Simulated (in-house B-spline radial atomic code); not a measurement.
# Cl⁺: ionisation energy by several methods

Aim: the ionisation energy of Cl⁺ by several methods, each as the difference of two self-consistent energies (Cl⁺ and the next ion, [Ne] 3s2 3p3).

The numbers are computed with in-house B-spline radial atomic code version 1 (Dirac-Coulomb, several functionals; spherical all-electron atom at the radial basis limit), except any that are marked as measured or tabulated.

## (1) What is computed

| Quantity | Value |
| --- | --- |
| element | chlorine (Z = 17) |
| charge | +1 |
| electrons | 16 |
| configuration | [Ne] 3s2 3p4 |
| nucleus | Fermi, rms radius 3.365 fm |

Outer shells as boxes (Hund's rule):

[Ne] 3s2 3p4
```
[Ne] core
3s [↑↓]
3p [↑↓][↑ ][↑ ]
```

The boxes only draw the filling; these runs are spin-restricted and spherical.

## (2) PW91, a GGA

The run's settings:

```ini
Z = 17
electrons = 16.0
configuration = [Ne] 3s2 3p4
hamiltonian = dirac
method = pw91,pw91
spin_polarised = False
nucleus = fermi
rms_radius = 3.3654
mass_number = 35
atomic_mass = 34.968852694
speed_of_light = 137.035999084
```

## (3) exchange-only LDA

Settings: those of step 2 with these lines changed.

```diff
@@ -4,3 +4,3 @@
 hamiltonian = dirac
-method = pw91,pw91
+method = lda,
 spin_polarised = False
```

## (4) OLYP, a GGA

Settings: those of step 3 with these lines changed.

```diff
@@ -4,3 +4,3 @@
 hamiltonian = dirac
-method = lda,
+method = optx,lyp
 spin_polarised = False
```

## (5) LDA (VWN5)

Settings: those of step 4 with these lines changed.

```diff
@@ -4,3 +4,3 @@
 hamiltonian = dirac
-method = optx,lyp
+method = lda,vwn
 spin_polarised = False
```

## (6) PBEsol, a GGA

Settings: those of step 5 with these lines changed.

```diff
@@ -4,3 +4,3 @@
 hamiltonian = dirac
-method = lda,vwn
+method = pbesol
 spin_polarised = False
```

## (7) PBE, a GGA

Settings: those of step 6 with these lines changed.

```diff
@@ -4,3 +4,3 @@
 hamiltonian = dirac
-method = pbesol
+method = pbe,pbe
 spin_polarised = False
```

Before running: The tabulated ionisation energy is 23.8136 ± 0.00012 eV (measured; NIST Atomic Spectra Database). What does each method give, and which comes nearest?

**Answer**, as computed:

| method | rung | total energy (hartree) | ΔSCF (eV) | with Breit, QED, recoil (eV) | −ε highest (eV) | corrected ΔSCF less tabulated (eV) |
| --- | --- | --- | --- | --- | --- | --- |
| exchange-only LDA | LDA | -458.3278 | 24.107 | 24.104 | 18.084 (3p3/2) | +0.290 |
| LDA (VWN5) | LDA | -459.6105 | 25.531 | 25.528 | 19.463 (3p3/2) | +1.714 |
| PW91 | GGA | -461.0996 | 25.513 | 25.510 | 19.437 (3p3/2) | +1.696 |
| OLYP | GGA | -461.1361 | 25.441 | 25.438 | 19.355 (3p3/2) | +1.624 |
| PBEsol | GGA | -460.2333 | 25.398 | 25.395 | 19.332 (3p3/2) | +1.581 |
| PBE | GGA | -460.9244 | 25.447 | 25.444 | 19.377 (3p3/2) | +1.630 |

**Reading.** Against the tabulated ionisation energy, 23.8136 ± 0.00012 eV (measured; NIST Atomic Spectra Database), the best here is exchange-only LDA (+0.290 eV) and the worst LDA (VWN5) (+1.714 eV, or 7.2 %). PBE is off by +1.630 eV. Open shells are averaged (over orientations, and over spins where the run is restricted), while tables refer to the lowest levels. For the semilocal functionals minus the highest level recovers only 75 to 76 % of their own ΔSCF value, a mark of self-interaction.

Members of this set that are not shown: 8 used exact exchange with fractional occupations of an open shell, which is unsound here.

**Sources of the measured values.**

From NIST Atomic Spectra Database: ionisation energy of Cl⁺ 23.8136 eV.

Timing: 6 timed runs behind this took 0.96 to 1.2 s of wall time each (median 0.98 s), on one thread (processor not recorded).
